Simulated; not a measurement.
# C2H6Cl2Se2Ti: single points with varied inputs, part 2 of 2

Gaussian basis; the settings change from run to run.

## Step 7: wPBEh/aug-pcseg-2

Options: charge -1, multiplicity 2, the search for lower states set to off.

in.yaml

```yaml
crystal:
  periodic: [false, false, false]
  atoms:
    - {symbol: C, position_ang: [0.077517, -2.396825, 0.043740]}
    - {symbol: Se, position_ang: [-0.003973, -1.168475, -1.483530]}
    - {symbol: Ti, position_ang: [-1.452193, 0.479613, -0.548229]}
    - {symbol: Cl, position_ang: [-3.271494, -0.425795, 0.248650]}
    - {symbol: Cl, position_ang: [-1.576551, 2.030147, -2.079568]}
    - {symbol: Se, position_ang: [-0.279793, 1.257892, 1.377400]}
    - {symbol: C, position_ang: [1.340399, 1.922132, 0.493187]}
    - {symbol: H, position_ang: [0.533017, -1.886415, 0.889832]}
    - {symbol: H, position_ang: [0.687364, -3.242614, -0.268788]}
    - {symbol: H, position_ang: [-0.924502, -2.733517, 0.298833]}
    - {symbol: H, position_ang: [1.074864, 2.680362, -0.239649]}
    - {symbol: H, position_ang: [1.964112, 2.357596, 1.271836]}
    - {symbol: H, position_ang: [1.851535, 1.091299, 0.011185]}
basis:
  gaussian: {orbitals: aug-pcseg-2}
total_charge: -1
magnetization: {spin_polarized: true, initial_magnetization: 1}
hamiltonian: {xc: {name: wPBEh}}
scf: {lower_state_search: off}
output: {forces: true}
```

Command:

```
dft run in.yaml --threads 4 --pin off --events-out ev --progress --plain --max-ram 66560MiB --backend cuda --devices 0, --max-vram 37GiB
```

Log, shortened:

```text
Functional definition: wPBEh
  name "wPBEh"
  cite "Heyd, Scuseria & Ernzerhof, J. Chem. Phys. 118, 8207 (2003) doi:10.1063/1.1564060"
  cite "Krukau, Vydrov, Izmaylov & Scuseria, J. Chem. Phys. 125, 224106 (2006) doi:10.1063/1.2404663"
  cite "Heyd & Scuseria, J. Chem. Phys. 120, 7274 (2004) doi:10.1063/1.1668634"
  cite "Ernzerhof & Perdew, J. Chem. Phys. 109, 3313 (1998) doi:10.1063/1.476928"
  cite "Perdew, Burke & Ernzerhof, Phys. Rev. Lett. 77, 3865 (1996) doi:10.1103/PhysRevLett.77.3865"
  parent pbe
[...]
2935 factors; their error is unknown
227 factors; integrals over basis functions are off by at most 1.6e-6 eV
[...]
mean field -181013.92569501 eV, -6652.1390736459 hartree, gradient 9.8e-6 eV, S^2 0.755761; 0 other end points of the search recorded, 0 dependent functions left out
[...]
Atom 5 at    -0.279793     1.257892     1.377400 Å, force     0.315188     0.381301     0.777186 eV/Å
Atom 6 at     1.340399     1.922132     0.493187 Å, force     0.143113     0.045586     0.190468 eV/Å
Atom 7 at     0.533017    -1.886415     0.889832 Å, force    -0.034319    -0.038651     0.027938 eV/Å
Atom 8 at     0.687364    -3.242614    -0.268788 Å, force     0.003158    -0.086330     0.128888 eV/Å
Atom 9 at    -0.924502    -2.733517     0.298833 Å, force     0.019171     0.007892     0.033460 eV/Å
Atom 10 at     1.074864     2.680362    -0.239649 Å, force     0.027514    -0.023291    -0.015969 eV/Å
Atom 11 at     1.964112     2.357596     1.271836 Å, force     0.125358     0.043870    -0.080326 eV/Å
Atom 12 at     1.851535     1.091299     0.011185 Å, force     0.016778     0.044328    -0.034489 eV/Å
Dipole moment:     0.566249    -0.187856     0.213977 e Å
Checks for a lower state left out: stability, starts, cluster_reference, orbital_swaps, neighbouring_geometries, increment
```

Run time: 12 s. Hardware: 1 × H100 (card shared with other runs) with 4 threads of AMD EPYC 7R13, shared host; peak host memory 1.8 GiB.

Largest force 1.801 eV/Å, ⟨S²⟩ 0.756.

## Step 8: BLYP/cc-pVTZ-DK

Options: charge +1, multiplicity 2, restricted open-shell orbitals, high accuracy.

Edit in.yaml of step 7 so:

```diff
@@ -17,7 +17,6 @@
 basis:
-  gaussian: {orbitals: aug-pcseg-2}
-total_charge: -1
-magnetization: {spin_polarized: true, initial_magnetization: 1}
-hamiltonian: {xc: {name: wPBEh}}
-scf: {lower_state_search: off}
-output: {forces: true}
+  gaussian: {orbitals: cc-pVTZ-DK}
+total_charge: 1
+magnetization: {spin_polarized: false, initial_magnetization: 1}
+hamiltonian: {xc: {name: BLYP}}
+accuracy: high
```

Same command.

Log, shortened:

```text
Functional definition: BLYP
  name "BLYP"
  cite "Becke, Phys. Rev. A 38, 3098 (1988) doi:10.1103/PhysRevA.38.3098"
  cite "Lee, Yang & Parr, Phys. Rev. B 37, 785 (1988) doi:10.1103/PhysRevB.37.785"
[...]
6420 factors; integrals over basis functions are off by at most 1.8e-8 eV
[...]
mean field -182776.33686257 eV, -6716.9064894488 hartree, gradient 4.4e-8 eV, S^2 0.750000; 8 other end points of the search recorded, 0 dependent functions left out
reference -182776.33693529 eV, -6716.9064921211 hartree; 71, 70 occupied and 295, 296 virtual orbitals, 6420 factors
Total energy: -182776.33693529 eV, -6716.9064921211 hartree
Relativity: scalar
```

It took 30 s on 1 × H100 (card shared with other runs) with 4 threads of AMD EPYC 7R13, shared host; peak host memory 1.7 GiB.

## Step 9: BLYP/6-31G

Options: D3(BJ) dispersion, the search for lower states set to light.

Edit in.yaml of step 8 so:

```diff
@@ -17,6 +17,5 @@
 basis:
-  gaussian: {orbitals: cc-pVTZ-DK}
-total_charge: 1
-magnetization: {spin_polarized: false, initial_magnetization: 1}
-hamiltonian: {xc: {name: BLYP}}
-accuracy: high
+  gaussian: {orbitals: 6-31G}
+hamiltonian: {xc: {name: BLYP}, dispersion: d3bj}
+scf: {lower_state_search: light}
+output: {forces: true}
```

Command:

```
dft run in.yaml --threads 4 --pin off --events-out ev --progress --plain --max-ram 66560MiB --backend cpu
```

Log, shortened:

```text
Functional definition: BLYP
  name "BLYP"
  cite "Becke, Phys. Rev. A 38, 3098 (1988) doi:10.1103/PhysRevA.38.3098"
  cite "Lee, Yang & Parr, Phys. Rev. B 37, 785 (1988) doi:10.1103/PhysRevB.37.785"
[...]
2083 factors; their error is unknown
[...]
mean field -181015.55735977 eV, -6652.1990362199 hartree, gradient 1.6e-5 eV, S^2 0.000000; 0 other end points of the search recorded, 0 dependent functions left out
[...]
reference -181015.55780474 eV, -6652.1990525724 hartree; 71, 71 occupied and 72, 72 virtual orbitals, 2083 factors
Total energy: -181016.79342684 eV, -6652.2444608468 hartree
Atom 0 at     0.077517    -2.396825     0.043740 Å, force     0.079707    -0.504952     0.534799 eV/Å
Atom 1 at    -0.003973    -1.168475    -1.483530 Å, force     0.161872     0.481193    -1.090396 eV/Å
Atom 2 at    -1.452193     0.479613    -0.548229 Å, force     0.348373    -0.115642     0.131588 eV/Å
Atom 3 at    -3.271494    -0.425795     0.248650 Å, force    -0.823576    -0.431960     0.335059 eV/Å
Atom 4 at    -1.576551     2.030147    -2.079568 Å, force    -0.060102     0.725229    -0.668948 eV/Å
Atom 5 at    -0.279793     1.257892     1.377400 Å, force    -0.815785    -0.264504     0.843260 eV/Å
Atom 6 at     1.340399     1.922132     0.493187 Å, force     0.637423     0.267000    -0.263693 eV/Å
Atom 7 at     0.533017    -1.886415     0.889832 Å, force     0.133640     0.089807     0.304420 eV/Å
Atom 8 at     0.687364    -3.242614    -0.268788 Å, force     0.164143    -0.274476    -0.003881 eV/Å
Atom 9 at    -0.924502    -2.733517     0.298833 Å, force    -0.276860    -0.146544     0.135959 eV/Å
Atom 10 at     1.074864     2.680362    -0.239649 Å, force    -0.005514     0.240570    -0.242431 eV/Å
Atom 11 at     1.964112     2.357596     1.271836 Å, force     0.241060     0.139891     0.157035 eV/Å
Atom 12 at     1.851535     1.091299     0.011185 Å, force     0.215618    -0.205611    -0.172771 eV/Å
Dipole moment:     0.559561    -0.185568     0.211461 e Å
```

It took 2.7 s on 4 threads of AMD EPYC 7R13, shared host.

Largest force 1.203 eV/Å, dipole 3.01 D.

## Step 10: r2SCAN0/def2-TZVPD

This run has D3(BJ) with three-body dispersion, relativity set to scalar.

Edit in.yaml of step 9 so:

```diff
@@ -17,5 +17,4 @@
 basis:
-  gaussian: {orbitals: 6-31G}
-hamiltonian: {xc: {name: BLYP}, dispersion: d3bj}
-scf: {lower_state_search: light}
+  gaussian: {orbitals: def2-TZVPD}
+hamiltonian: {xc: {name: r2SCAN0}, dispersion: d3bjatm, pseudopotentials: {relativity: scalar}}
 output: {forces: true}
```

Command:

```
dft run in.yaml --threads 4 --pin off --events-out ev --progress --plain --max-ram 66560MiB --backend cuda --devices 0, --max-vram 37GiB
```

Log, shortened:

```text
Functional definition: r2SCAN0
  name "r2SCAN0"
  cite "Bursch, Neugebauer, Ehlert & Grimme, J. Chem. Phys. 156, 134105 (2022) doi:10.1063/5.0086040"
  cite "Furness, Kaplan, Ning, Perdew & Sun, J. Phys. Chem. Lett. 11, 8208 (2020) doi:10.1021/acs.jpclett.0c02405"
  cite "Furness, Kaplan, Ning, Perdew & Sun, J. Phys. Chem. Lett. 11, 9248 (2020) doi:10.1021/acs.jpclett.0c03077"
  parent r2scan
[...]
2666 factors; their error is unknown
[...]
mean field -182399.24723466 eV, -6703.0487012234 hartree, gradient 1.5e-5 eV, S^2 0.000000; 0 other end points of the search recorded, 0 dependent functions left out
[...]
reference -182399.24726258 eV, -6703.0487022495 hartree; 71, 71 occupied and 311, 311 virtual orbitals, 2666 factors
Total energy: -182399.45215226 eV, -6703.0562318063 hartree
Relativity: scalar
[...]
Atom 3 at    -3.271494    -0.425795     0.248650 Å, force     0.072344     0.045742    -0.035045 eV/Å
Atom 4 at    -1.576551     2.030147    -2.079568 Å, force    -0.002256    -0.069025     0.061540 eV/Å
Atom 5 at    -0.279793     1.257892     1.377400 Å, force     0.024729     0.005096    -0.186086 eV/Å
Atom 6 at     1.340399     1.922132     0.493187 Å, force     0.035530     0.008619    -0.045357 eV/Å
Atom 7 at     0.533017    -1.886415     0.889832 Å, force    -0.061965    -0.073099    -0.137931 eV/Å
Atom 8 at     0.687364    -3.242614    -0.268788 Å, force    -0.091384     0.144642     0.024840 eV/Å
Atom 9 at    -0.924502    -2.733517     0.298833 Å, force     0.144713     0.053723    -0.050842 eV/Å
Atom 10 at     1.074864     2.680362    -0.239649 Å, force     0.027224    -0.110886     0.115566 eV/Å
Atom 11 at     1.964112     2.357596     1.271836 Å, force    -0.116194    -0.075557    -0.103231 eV/Å
Atom 12 at     1.851535     1.091299     0.011185 Å, force    -0.081332     0.120562     0.083914 eV/Å
Dipole moment:     0.476671    -0.158073     0.180134 e Å
```

It took 6 s on 1 × H100 (card shared with other runs) with 4 threads of AMD EPYC 7R13, shared host; peak host memory 1.2 GiB.

Largest force 0.188 eV/Å, dipole 2.56 D.

## Step 11: All runs side by side

```tsv
level	charge	multiplicity	geometry	functions	energy (eV)	time
PBE0-DH/def2-SVPD	0	1	relaxed	258	-180970.508	2.1 min
r2SCAN50/6-31G*	1	2	shaken	186	-181001.276	31 s
wB97X/6-31G	0	1	relaxed	143	-181014.367	8 s
B2GP-PLYP/STO-3G	0	1	shaken	88	-179006.403	6 s
wPBEh/STO-3G	0	1	relaxed	88	-179028.584	2.6 s
wPBEh/aug-pcseg-2	-1	2	relaxed	529	-181013.926	12 s
BLYP/cc-pVTZ-DK	1	2	relaxed	366	-182776.337	30 s
BLYP/6-31G	0	1	relaxed	143	-181016.793	2.7 s
r2SCAN0/def2-TZVPD	0	1	relaxed	382	-182399.452	6 s
```

## Step 12: Summary of results

This closing draws on all 2 parts.

| quantity | value |
| --- | --- |
| runs | 9 |
| quickest | wPBEh/STO-3G, 2.6 s |
| slowest | PBE0-DH/def2-SVPD, 2.1 min |
| spread of total energies, same state and geometry | 3370.9 eV |
| dipole, same state and geometry | 2.26 to 3.23 D |

What this shows: Run time spans a factor of 48, from wPBEh/STO-3G to PBE0-DH/def2-SVPD. The jobs differ in tasks and options as well as level. Total energies at one charge and spin differ by 3371 eV between levels, so only differences within one level mean anything. Some of these runs are scalar-relativistic and others not, which shifts the totals of all-electron atoms past neon by several eV an atom and more; core potentials, where a basis has them, take the core out of the total altogether. At the PBE0-D4/def2-TZVP geometry and in the same state, the sound runs without point charges leave forces up to 1.20 eV/Å (BLYP/6-31G). At that geometry and state the dipole changes by 43 % between the lowest and highest value.
